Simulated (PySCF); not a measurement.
# YO radical: EPR parameters

What do calculations give for the EPR parameters of YO radical (`[O]=[Y]`)?

Computed with PySCF 2.14.0 and routines of our own; the level stands in each step. Atoms count from 0.

**Measured values to compare with.**

From Aldegunde, Hutson, Hyperfine structure of 2Sigma molecules containing alkaline-earth atoms, arXiv:1711.09467: a(iso) of 89Y -807.5 MHz; a(iso) of 17O -16.8 MHz.

The results are compared with them further down.

## 1. The system as given

2 atoms, charge 0, multiplicity 2; geometry from: GFN2-xTB.

## 2. Relaxing the molecule at PBE0-D3(BJ)/def2-SVP

What the job is given:

```
{"job": {"xc": "PBE0", "basis": "def2-SVP", "d3": "d3bj", "grid": 1, "maxiter": 30, "shake": 0.01, "kind": "geom"}, "charge": 0, "multiplicity": 2}
O      0.964840    -0.028230     0.001080
Y     -0.947350    -0.000580    -0.013200
```

Launch:

```bash
> OMP_NUM_THREADS=1 python heavy_run.py task.json out
```

This one command runs all jobs of the session in turn.

The log of the run:

```text
step   0  E = -113.37622328  max force = 0.074370
step   1  E = -113.38053954  max force = 0.071014
step   2  E = -113.38507602  max force = 0.017094
step   3  E = -113.38542527  max force = 0.002725
step   4  E = -113.38543255  max force = 0.000157
optimisation converged
```

Run time: 14 s. Hardware: 1 thread of Arm Neoverse N1, shared host; peak memory 0.26 GiB.

Relaxation path:

| step | energy from step 0 (eV) | largest force component (eV/Å) |
| --- | --- | --- |
| 0 | 0.0000 | 3.8243 |
| 1 | -0.1175 | 3.6517 |
| 2 | -0.2409 | 0.8790 |
| 3 | -0.2504 | 0.1401 |
| 4 | -0.2506 | 0.0081 |

The bond:

| bond | before (Å) | after (Å) | change (Å) |
| --- | --- | --- | --- |
| O0–Y1 | 1.912 | 1.791 | -0.121 |

The end geometry stands in the next job.

| at the end point | value |
| --- | --- |
| point group (found at 0.08 Å tolerance) | Cinfv |
| rotational constants (GHz, main isotopes) | 11.619, 11.619 |
| dipole moment (D) | 4.60 |
| ⟨S²⟩ | 0.752 |

## 3. EPR parameters: BP86/pcH-1 Y:dyall-v2z (BP86), spin–orbit

What the job is given:

```
{"job": {"kind": "hepr", "xc": "BP86", "basis": {"default": "pcH-1", "Y": "dyall-v2z"}, "rel": "so"}, "charge": 0, "multiplicity": 2}
O      0.904262    -0.000627    -0.009095
Y     -0.886778    -0.028182    -0.003025
```

With the program's defaults for keys left out, this is: BP86/pcH-1 Y:dyall-v2z EPR parameters from three collinear SCF solutions, X2C with spin-orbit coupling, screened-nuclear two-electron part, Gaussian nuclei, gas phase.

The log of the run:

```text
spin-free SCF
start: lowest of 5 solutions in x2c-SVPall, at 0.0000 0.0000 0.0000 0.0000 0.0000 Eh above it
final grid: 25256 points
cycle   1  E = -3460.7726915135  dE = -3.407e-01  |g| = 7.119e-01  |ddm| = 3.861e-01
cycle   2  E = -3460.7722934149  dE =  3.981e-04  |g| = 4.536e-02  |ddm| = 4.588e-02
cycle   3  E = -3460.7640860648  dE =  8.207e-03  |g| = 1.502e-01  |ddm| = 8.875e-02
cycle   4  E = -3460.7725176865  dE = -8.432e-03  |g| = 3.433e-02  |ddm| = 8.000e-02
cycle   5  E = -3460.7728800225  dE = -3.623e-04  |g| = 1.086e-03  |ddm| = 1.881e-02
cycle   6  E = -3460.7728804437  dE = -4.212e-07  |g| = 1.773e-04  |ddm| = 8.628e-04
cycle   7  E = -3460.7728804514  dE = -7.684e-09  |g| = 7.913e-05  |ddm| = 1.620e-04
converged SCF energy = -3460.7728804514
two-component SCF, magnetisation along principal axis 1
cycle   1  E = -3460.6375084604  dE = -3.461e+03  |FDS-SDF| = 3.624e+01
cycle   2  E = -3460.9341472132  dE = -2.966e-01  |FDS-SDF| = 1.447e-02
cycle   3  E = -3460.9341471601  dE =  5.312e-08  |FDS-SDF| = 3.984e-03
cycle   4  E = -3460.9341418455  dE =  5.315e-06  |FDS-SDF| = 5.605e-03
cycle   5  E = -3460.9341459995  dE = -4.154e-06  |FDS-SDF| = 3.273e-03
cycle   6  E = -3460.9341478777  dE = -1.878e-06  |FDS-SDF| = 9.509e-05
cycle   7  E = -3460.9341478788  dE = -1.077e-09  |FDS-SDF| = 2.634e-05
converged, E = -3460.9341478788
two-component SCF, magnetisation along principal axis 2
cycle   1  E = -3460.6375084605  dE = -3.461e+03  |FDS-SDF| = 3.624e+01
cycle   2  E = -3460.9341480270  dE = -2.966e-01  |FDS-SDF| = 1.447e-02
cycle   3  E = -3460.9341479844  dE =  4.266e-08  |FDS-SDF| = 3.976e-03
cycle   4  E = -3460.9341427918  dE =  5.193e-06  |FDS-SDF| = 5.546e-03
cycle   5  E = -3460.9341467882  dE = -3.996e-06  |FDS-SDF| = 3.290e-03
cycle   6  E = -3460.9341486902  dE = -1.902e-06  |FDS-SDF| = 9.489e-05
cycle   7  E = -3460.9341486914  dE = -1.121e-09  |FDS-SDF| = 2.633e-05
converged, E = -3460.9341486914
two-component SCF, magnetisation along principal axis 3
cycle   1  E = -3460.6375084605  dE = -3.461e+03  |FDS-SDF| = 3.624e+01
cycle   2  E = -3460.9341480271  dE = -2.966e-01  |FDS-SDF| = 1.447e-02
cycle   3  E = -3460.9341479844  dE =  4.271e-08  |FDS-SDF| = 3.976e-03
cycle   4  E = -3460.9341427919  dE =  5.193e-06  |FDS-SDF| = 5.546e-03
cycle   5  E = -3460.9341467883  dE = -3.996e-06  |FDS-SDF| = 3.290e-03
cycle   6  E = -3460.9341486904  dE = -1.902e-06  |FDS-SDF| = 9.489e-05
cycle   7  E = -3460.9341486914  dE = -1.054e-09  |FDS-SDF| = 2.632e-05
converged, E = -3460.9341486914

g tensor 2.00184 2.00184 2.00247   isotropic 2.00205

Hyperfine (MHz)
atom isotope      a_iso        A1        A2        A3
  0    17O      -18.50     -18.78     -18.36     -18.36
  1    89Y     -823.78    -838.66    -816.35    -816.35

Field gradients (au) and densities at the nuclei (bohr^-3)
atom        Vxx        Vyy        Vzz        centre      nuclear mean
  0 O      0.2010     0.2010    -0.4020        313.798        313.788
  1 Y      1.2389     1.2389    -2.4778      66446.032      65619.195
without picture change
  1 Y                           -2.5052                    124164.883
```

It took 27 s on 1 thread of Arm Neoverse N1, shared host; peak memory 0.4 GiB.

Key values:

| quantity | value |
| --- | --- |
| g(iso) | 2.0021 |

Mulliken spin populations:

| atom | value (e) |
| --- | --- |
| O0 | -0.05 |
| Y1 | 1.05 |

## 4. EPR parameters: PBE/pcH-1 Y:dyall-v2z (PBE), spin–orbit

What the job is given:

```
{"job": {"kind": "hepr", "xc": "PBE", "basis": {"default": "pcH-1", "Y": "dyall-v2z"}, "rel": "so"}, "charge": 0, "multiplicity": 2}
O      0.904262    -0.000627    -0.009095
Y     -0.886778    -0.028182    -0.003025
```

Level: PBE/pcH-1 Y:dyall-v2z EPR parameters from three collinear SCF solutions, X2C with spin-orbit coupling, screened-nuclear two-electron part, Gaussian nuclei, gas phase.

The log of the run:

```text
spin-free SCF
start: lowest of 4 solutions in x2c-SVPall, at 0.0000 0.0000 0.0000 0.0000 Eh above it
final grid: 25256 points
cycle   1  E = -3459.8960273390  dE = -3.398e-01  |g| = 4.895e-01  |ddm| = 3.900e-01
cycle   2  E = -3459.8956331420  dE =  3.942e-04  |g| = 4.070e-02  |ddm| = 3.946e-02
cycle   3  E = -3459.8875134162  dE =  8.120e-03  |g| = 1.486e-01  |ddm| = 8.568e-02
cycle   4  E = -3459.8960291889  dE = -8.516e-03  |g| = 2.246e-02  |ddm| = 7.463e-02
cycle   5  E = -3459.8961809985  dE = -1.518e-04  |g| = 1.348e-03  |ddm| = 1.448e-02
cycle   6  E = -3459.8961817510  dE = -7.525e-07  |g| = 1.875e-04  |ddm| = 1.353e-03
cycle   7  E = -3459.8961817673  dE = -1.633e-08  |g| = 7.810e-05  |ddm| = 3.224e-04
cycle   8  E = -3459.8961817702  dE = -2.879e-09  |g| = 9.215e-06  |ddm| = 5.438e-05
converged SCF energy = -3459.8961817702
two-component SCF, magnetisation along principal axis 1
cycle   1  E = -3459.7608796972  dE = -3.460e+03  |FDS-SDF| = 3.622e+01
cycle   2  E = -3460.0573113062  dE = -2.964e-01  |FDS-SDF| = 1.449e-02
cycle   3  E = -3460.0573115669  dE = -2.607e-07  |FDS-SDF| = 3.919e-03
cycle   4  E = -3460.0573102425  dE =  1.324e-06  |FDS-SDF| = 3.439e-03
cycle   5  E = -3460.0573091019  dE =  1.141e-06  |FDS-SDF| = 3.773e-03
cycle   6  E = -3460.0573119486  dE = -2.847e-06  |FDS-SDF| = 8.868e-05
cycle   7  E = -3460.0573119494  dE = -8.663e-10  |FDS-SDF| = 2.589e-05
converged, E = -3460.0573119494
two-component SCF, magnetisation along principal axis 2
cycle   1  E = -3459.7608796972  dE = -3.460e+03  |FDS-SDF| = 3.622e+01
cycle   2  E = -3460.0573120542  dE = -2.964e-01  |FDS-SDF| = 1.449e-02
cycle   3  E = -3460.0573123105  dE = -2.562e-07  |FDS-SDF| = 3.920e-03
cycle   4  E = -3460.0573109213  dE =  1.389e-06  |FDS-SDF| = 3.490e-03
cycle   5  E = -3460.0573098371  dE =  1.084e-06  |FDS-SDF| = 3.782e-03
cycle   6  E = -3460.0573126964  dE = -2.859e-06  |FDS-SDF| = 8.852e-05
cycle   7  E = -3460.0573126972  dE = -8.681e-10  |FDS-SDF| = 2.588e-05
converged, E = -3460.0573126972
two-component SCF, magnetisation along principal axis 3
cycle   1  E = -3459.7608796972  dE = -3.460e+03  |FDS-SDF| = 3.622e+01
cycle   2  E = -3460.0573120543  dE = -2.964e-01  |FDS-SDF| = 1.449e-02
cycle   3  E = -3460.0573123105  dE = -2.562e-07  |FDS-SDF| = 3.920e-03
cycle   4  E = -3460.0573109213  dE =  1.389e-06  |FDS-SDF| = 3.490e-03
cycle   5  E = -3460.0573098372  dE =  1.084e-06  |FDS-SDF| = 3.782e-03
cycle   6  E = -3460.0573126964  dE = -2.859e-06  |FDS-SDF| = 8.852e-05
cycle   7  E = -3460.0573126973  dE = -8.704e-10  |FDS-SDF| = 2.588e-05
converged, E = -3460.0573126973

g tensor 2.00167 2.00167 2.00246   isotropic 2.00193

Hyperfine (MHz)
atom isotope      a_iso        A1        A2        A3
  0    17O      -17.05     -17.11     -17.11     -16.92
  1    89Y     -794.55    -808.90    -787.38    -787.38

Field gradients (au) and densities at the nuclei (bohr^-3)
atom        Vxx        Vyy        Vzz        centre      nuclear mean
  0 O      0.1923     0.1924    -0.3847        313.335        313.324
  1 Y      1.2360     1.2360    -2.4721      66373.118      65551.740
without picture change
  1 Y                           -2.4982                    124029.574
```

Run time: 25 s. Hardware: 1 thread of Arm Neoverse N1, shared host; peak memory 0.4 GiB.

In short:

| quantity | value |
| --- | --- |
| g(iso) | 2.0019 |

## 5. EPR parameters: B3LYP/pcH-1 Y:dyall-v2z (B3LYP), spin–orbit

What the job is given:

```
{"job": {"kind": "hepr", "xc": "B3LYP", "basis": {"default": "pcH-1", "Y": "dyall-v2z"}, "rel": "so"}, "charge": 0, "multiplicity": 2}
O      0.904262    -0.000627    -0.009095
Y     -0.886778    -0.028182    -0.003025
```

Level: B3LYP/pcH-1 Y:dyall-v2z EPR parameters from three collinear SCF solutions, X2C with spin-orbit coupling, screened-nuclear two-electron part, Gaussian nuclei, gas phase.

The log of the run:

```text
spin-free SCF
start: lowest of 5 solutions in x2c-SVPall, at 0.0000 0.0000 0.0000 0.0000 0.0000 Eh above it
final grid: 25256 points
cycle   1  E = -3460.3900646290  dE = -3.374e-01  |g| = 5.256e-01  |ddm| = 3.771e-01
cycle   2  E = -3460.3900141633  dE =  5.047e-05  |g| = 2.786e-02  |ddm| = 3.872e-02
cycle   3  E = -3460.3886153870  dE =  1.399e-03  |g| = 6.599e-02  |ddm| = 4.264e-02
cycle   4  E = -3460.3901395907  dE = -1.524e-03  |g| = 1.727e-02  |ddm| = 3.525e-02
cycle   5  E = -3460.3902322225  dE = -9.263e-05  |g| = 5.935e-04  |ddm| = 9.205e-03
cycle   6  E = -3460.3902323693  dE = -1.467e-07  |g| = 1.415e-04  |ddm| = 1.018e-03
cycle   7  E = -3460.3902323802  dE = -1.095e-08  |g| = 1.173e-05  |ddm| = 1.571e-04
cycle   8  E = -3460.3902323807  dE = -4.798e-10  |g| = 6.566e-06  |ddm| = 8.322e-05
converged SCF energy = -3460.3902323807
two-component SCF, magnetisation along principal axis 1
cycle   1  E = -3460.2549774025  dE = -3.460e+03  |FDS-SDF| = 3.621e+01
cycle   2  E = -3460.5512016819  dE = -2.962e-01  |FDS-SDF| = 1.120e-01
cycle   3  E = -3460.5512917138  dE = -9.003e-05  |FDS-SDF| = 3.599e-03
cycle   4  E = -3460.5512921329  dE = -4.191e-07  |FDS-SDF| = 2.341e-03
cycle   5  E = -3460.5512920961  dE =  3.682e-08  |FDS-SDF| = 1.465e-03
cycle   6  E = -3460.5512924707  dE = -3.746e-07  |FDS-SDF| = 4.191e-04
cycle   7  E = -3460.5512925066  dE = -3.592e-08  |FDS-SDF| = 3.286e-05
cycle   8  E = -3460.5512925077  dE = -1.123e-09  |FDS-SDF| = 1.295e-05
converged, E = -3460.5512925077
two-component SCF, magnetisation along principal axis 2
cycle   1  E = -3460.2549774025  dE = -3.460e+03  |FDS-SDF| = 3.621e+01
cycle   2  E = -3460.5512020244  dE = -2.962e-01  |FDS-SDF| = 1.120e-01
cycle   3  E = -3460.5512921460  dE = -9.012e-05  |FDS-SDF| = 3.599e-03
cycle   4  E = -3460.5512925876  dE = -4.416e-07  |FDS-SDF| = 2.343e-03
cycle   5  E = -3460.5512925538  dE =  3.382e-08  |FDS-SDF| = 1.469e-03
cycle   6  E = -3460.5512929319  dE = -3.781e-07  |FDS-SDF| = 4.196e-04
cycle   7  E = -3460.5512929693  dE = -3.743e-08  |FDS-SDF| = 3.449e-05
cycle   8  E = -3460.5512929709  dE = -1.566e-09  |FDS-SDF| = 1.403e-05
converged, E = -3460.5512929709
two-component SCF, magnetisation along principal axis 3
cycle   1  E = -3460.2549774026  dE = -3.460e+03  |FDS-SDF| = 3.621e+01
cycle   2  E = -3460.5512020244  dE = -2.962e-01  |FDS-SDF| = 1.120e-01
cycle   3  E = -3460.5512921460  dE = -9.012e-05  |FDS-SDF| = 3.599e-03
cycle   4  E = -3460.5512925876  dE = -4.416e-07  |FDS-SDF| = 2.343e-03
cycle   5  E = -3460.5512925538  dE =  3.380e-08  |FDS-SDF| = 1.469e-03
cycle   6  E = -3460.5512929320  dE = -3.781e-07  |FDS-SDF| = 4.196e-04
cycle   7  E = -3460.5512929695  dE = -3.750e-08  |FDS-SDF| = 3.449e-05
cycle   8  E = -3460.5512929710  dE = -1.500e-09  |FDS-SDF| = 1.403e-05
converged, E = -3460.5512929710

g tensor 2.00210 2.00210 2.00240   isotropic 2.00220

Hyperfine (MHz)
atom isotope      a_iso        A1        A2        A3
  0    17O      -18.19     -18.46     -18.46     -17.64
  1    89Y     -830.45    -846.79    -822.28    -822.28

Field gradients (au) and densities at the nuclei (bohr^-3)
atom        Vxx        Vyy        Vzz        centre      nuclear mean
  0 O      0.2214     0.2215    -0.4429        312.934        312.923
  1 Y      1.2280     1.2280    -2.4559      66345.245      65521.181
without picture change
  1 Y                           -2.4840                    123960.929
```

Wall time 49 s (1 thread of Arm Neoverse N1, shared host); peak memory 0.62 GiB.

From this job:

| quantity | value |
| --- | --- |
| g(iso) | 2.0022 |

## 6. EPR parameters: BHandHLYP/pcH-1 Y:dyall-v2z (BHandHLYP), spin–orbit

What the job is given:

```
{"job": {"kind": "hepr", "xc": "BHandHLYP", "basis": {"default": "pcH-1", "Y": "dyall-v2z"}, "rel": "so"}, "charge": 0, "multiplicity": 2}
O      0.904262    -0.000627    -0.009095
Y     -0.886778    -0.028182    -0.003025
```

Method: BHandHLYP/pcH-1 Y:dyall-v2z EPR parameters from three collinear SCF solutions, X2C with spin-orbit coupling, screened-nuclear two-electron part, Gaussian nuclei, gas phase.

The log of the run:

```text
spin-free SCF
start: lowest of 4 solutions in x2c-SVPall, at 0.0000 0.0000 0.0000 0.0000 Eh above it
final grid: 25256 points
cycle   1  E = -3460.2785635919  dE = -3.306e-01  |g| = 3.712e-01  |ddm| = 3.672e-01
cycle   2  E = -3460.2786992840  dE = -1.357e-04  |g| = 1.375e-02  |ddm| = 3.944e-02
cycle   3  E = -3460.2785976871  dE =  1.016e-04  |g| = 2.040e-02  |ddm| = 1.726e-02
cycle   4  E = -3460.2787406940  dE = -1.430e-04  |g| = 4.834e-03  |ddm| = 1.106e-02
cycle   5  E = -3460.2787500205  dE = -9.327e-06  |g| = 5.717e-04  |ddm| = 3.767e-03
cycle   6  E = -3460.2787501391  dE = -1.186e-07  |g| = 1.281e-04  |ddm| = 6.833e-04
cycle   7  E = -3460.2787501778  dE = -3.865e-08  |g| = 4.167e-05  |ddm| = 7.188e-04
cycle   8  E = -3460.2787501853  dE = -7.575e-09  |g| = 1.516e-05  |ddm| = 3.478e-04
converged SCF energy = -3460.2787501853
two-component SCF, magnetisation along principal axis 1
cycle   1  E = -3460.1436964662  dE = -3.460e+03  |FDS-SDF| = 3.617e+01
cycle   2  E = -3460.4388398868  dE = -2.951e-01  |FDS-SDF| = 2.717e-01
cycle   3  E = -3460.4393066762  dE = -4.668e-04  |FDS-SDF| = 1.176e-02
cycle   4  E = -3460.4393156184  dE = -8.942e-06  |FDS-SDF| = 1.559e-03
cycle   5  E = -3460.4393163514  dE = -7.330e-07  |FDS-SDF| = 8.625e-04
cycle   6  E = -3460.4393165271  dE = -1.757e-07  |FDS-SDF| = 3.455e-04
cycle   7  E = -3460.4393166090  dE = -8.194e-08  |FDS-SDF| = 2.393e-04
cycle   8  E = -3460.4393166809  dE = -7.191e-08  |FDS-SDF| = 7.922e-05
cycle   9  E = -3460.4393167022  dE = -2.124e-08  |FDS-SDF| = 2.578e-05
converged, E = -3460.4393167022
two-component SCF, magnetisation along principal axis 2
cycle   1  E = -3460.1436964663  dE = -3.460e+03  |FDS-SDF| = 3.617e+01
cycle   2  E = -3460.4388398792  dE = -2.951e-01  |FDS-SDF| = 2.717e-01
cycle   3  E = -3460.4393065544  dE = -4.667e-04  |FDS-SDF| = 1.176e-02
cycle   4  E = -3460.4393154412  dE = -8.887e-06  |FDS-SDF| = 1.557e-03
cycle   5  E = -3460.4393161513  dE = -7.101e-07  |FDS-SDF| = 8.604e-04
cycle   6  E = -3460.4393163187  dE = -1.674e-07  |FDS-SDF| = 3.423e-04
cycle   7  E = -3460.4393163956  dE = -7.686e-08  |FDS-SDF| = 2.351e-04
cycle   8  E = -3460.4393164623  dE = -6.668e-08  |FDS-SDF| = 7.642e-05
cycle   9  E = -3460.4393164815  dE = -1.919e-08  |FDS-SDF| = 2.462e-05
converged, E = -3460.4393164815
two-component SCF, magnetisation along principal axis 3
cycle   1  E = -3460.1436964663  dE = -3.460e+03  |FDS-SDF| = 3.617e+01
cycle   2  E = -3460.4388398793  dE = -2.951e-01  |FDS-SDF| = 2.717e-01
cycle   3  E = -3460.4393065544  dE = -4.667e-04  |FDS-SDF| = 1.176e-02
cycle   4  E = -3460.4393154413  dE = -8.887e-06  |FDS-SDF| = 1.557e-03
cycle   5  E = -3460.4393161513  dE = -7.101e-07  |FDS-SDF| = 8.604e-04
cycle   6  E = -3460.4393163187  dE = -1.674e-07  |FDS-SDF| = 3.423e-04
cycle   7  E = -3460.4393163956  dE = -7.687e-08  |FDS-SDF| = 2.351e-04
cycle   8  E = -3460.4393164623  dE = -6.668e-08  |FDS-SDF| = 7.642e-05
cycle   9  E = -3460.4393164815  dE = -1.921e-08  |FDS-SDF| = 2.462e-05
converged, E = -3460.4393164815

g tensor 2.00139 2.00139 2.00232   isotropic 2.00170

Hyperfine (MHz)
atom isotope      a_iso        A1        A2        A3
  0    17O      -16.39     -16.94     -16.94     -15.29
  1    89Y     -804.57    -823.69    -795.01    -795.01

Field gradients (au) and densities at the nuclei (bohr^-3)
atom        Vxx        Vyy        Vzz        centre      nuclear mean
  0 O      0.2469     0.2470    -0.4939        312.611        312.601
  1 Y      1.1771     1.1771    -2.3542      66297.742      65475.397
without picture change
  1 Y                           -2.3789                    123859.615
```

Run time: 50 s. Hardware: 1 thread of Arm Neoverse N1, shared host; peak memory 0.62 GiB.

Key values:

| quantity | value |
| --- | --- |
| g(iso) | 2.0017 |

## 7. Results

| quantity | value |
| --- | --- |
| point group | Cinfv |
| rotational constants (main isotopes) | 11.62, 11.62 GHz |
| g(iso) (step 3, BP86/pcH-1 Y:dyall-v2z (BP86), spin–orbit) | 2.0021 |
| a(iso) (step 3, BP86/pcH-1 Y:dyall-v2z (BP86), spin–orbit) | 89Y Y1 -823.8, 17O O0 -18.5 MHz |
| g(iso) (step 4, PBE/pcH-1 Y:dyall-v2z (PBE), spin–orbit) | 2.0019 |
| a(iso) (step 4, PBE/pcH-1 Y:dyall-v2z (PBE), spin–orbit) | 89Y Y1 -794.5, 17O O0 -17.1 MHz |
| g(iso) (step 5, B3LYP/pcH-1 Y:dyall-v2z (B3LYP), spin–orbit) | 2.0022 |
| a(iso) (step 5, B3LYP/pcH-1 Y:dyall-v2z (B3LYP), spin–orbit) | 89Y Y1 -830.5, 17O O0 -18.2 MHz |
| g(iso) (step 6, BHandHLYP/pcH-1 Y:dyall-v2z (BHandHLYP), spin–orbit) | 2.0017 |
| a(iso) (step 6, BHandHLYP/pcH-1 Y:dyall-v2z (BHandHLYP), spin–orbit) | 89Y Y1 -804.6, 17O O0 -16.4 MHz |

**Reading.** The optimisation took 4 steps and gained 0.251 eV; among the close pairs (by a distance rule), O0–Y1 changed most, from 1.912 to 1.791 Å.

Measured a(iso) of 89Y: -808 MHz (Ne matrix; Aldegunde, Hutson, Hyperfine structure of 2Sigma molecules containing alkaline-earth atoms, arXiv:1711.09467); step 3, BP86/pcH-1 Y:dyall-v2z (BP86), spin–orbit gives -824 MHz.

Measured a(iso) of 89Y: -763 MHz (gas; Aldegunde, Hutson, Hyperfine structure of 2Sigma molecules containing alkaline-earth atoms, arXiv:1711.09467); step 3, BP86/pcH-1 Y:dyall-v2z (BP86), spin–orbit gives -824 MHz.

Measured a(iso) of 17O: -17 MHz (Ne matrix; Aldegunde, Hutson, Hyperfine structure of 2Sigma molecules containing alkaline-earth atoms, arXiv:1711.09467); step 3, BP86/pcH-1 Y:dyall-v2z (BP86), spin–orbit gives -18 MHz.

Measured a(iso) of 89Y: -808 MHz (Ne matrix; Aldegunde, Hutson, Hyperfine structure of 2Sigma molecules containing alkaline-earth atoms, arXiv:1711.09467); step 4, PBE/pcH-1 Y:dyall-v2z (PBE), spin–orbit gives -795 MHz.

Measured a(iso) of 89Y: -763 MHz (gas; Aldegunde, Hutson, Hyperfine structure of 2Sigma molecules containing alkaline-earth atoms, arXiv:1711.09467); step 4, PBE/pcH-1 Y:dyall-v2z (PBE), spin–orbit gives -795 MHz.

Measured a(iso) of 17O: -17 MHz (Ne matrix; Aldegunde, Hutson, Hyperfine structure of 2Sigma molecules containing alkaline-earth atoms, arXiv:1711.09467); step 4, PBE/pcH-1 Y:dyall-v2z (PBE), spin–orbit gives -17 MHz.

Measured a(iso) of 89Y: -808 MHz (Ne matrix; Aldegunde, Hutson, Hyperfine structure of 2Sigma molecules containing alkaline-earth atoms, arXiv:1711.09467); step 5, B3LYP/pcH-1 Y:dyall-v2z (B3LYP), spin–orbit gives -830 MHz.

Measured a(iso) of 89Y: -763 MHz (gas; Aldegunde, Hutson, Hyperfine structure of 2Sigma molecules containing alkaline-earth atoms, arXiv:1711.09467); step 5, B3LYP/pcH-1 Y:dyall-v2z (B3LYP), spin–orbit gives -830 MHz.

Measured a(iso) of 17O: -17 MHz (Ne matrix; Aldegunde, Hutson, Hyperfine structure of 2Sigma molecules containing alkaline-earth atoms, arXiv:1711.09467); step 5, B3LYP/pcH-1 Y:dyall-v2z (B3LYP), spin–orbit gives -18 MHz.

Measured a(iso) of 89Y: -808 MHz (Ne matrix; Aldegunde, Hutson, Hyperfine structure of 2Sigma molecules containing alkaline-earth atoms, arXiv:1711.09467); step 6, BHandHLYP/pcH-1 Y:dyall-v2z (BHandHLYP), spin–orbit gives -805 MHz.

Measured a(iso) of 89Y: -763 MHz (gas; Aldegunde, Hutson, Hyperfine structure of 2Sigma molecules containing alkaline-earth atoms, arXiv:1711.09467); step 6, BHandHLYP/pcH-1 Y:dyall-v2z (BHandHLYP), spin–orbit gives -805 MHz.

Measured a(iso) of 17O: -17 MHz (Ne matrix; Aldegunde, Hutson, Hyperfine structure of 2Sigma molecules containing alkaline-earth atoms, arXiv:1711.09467); step 6, BHandHLYP/pcH-1 Y:dyall-v2z (BHandHLYP), spin–orbit gives -16 MHz.
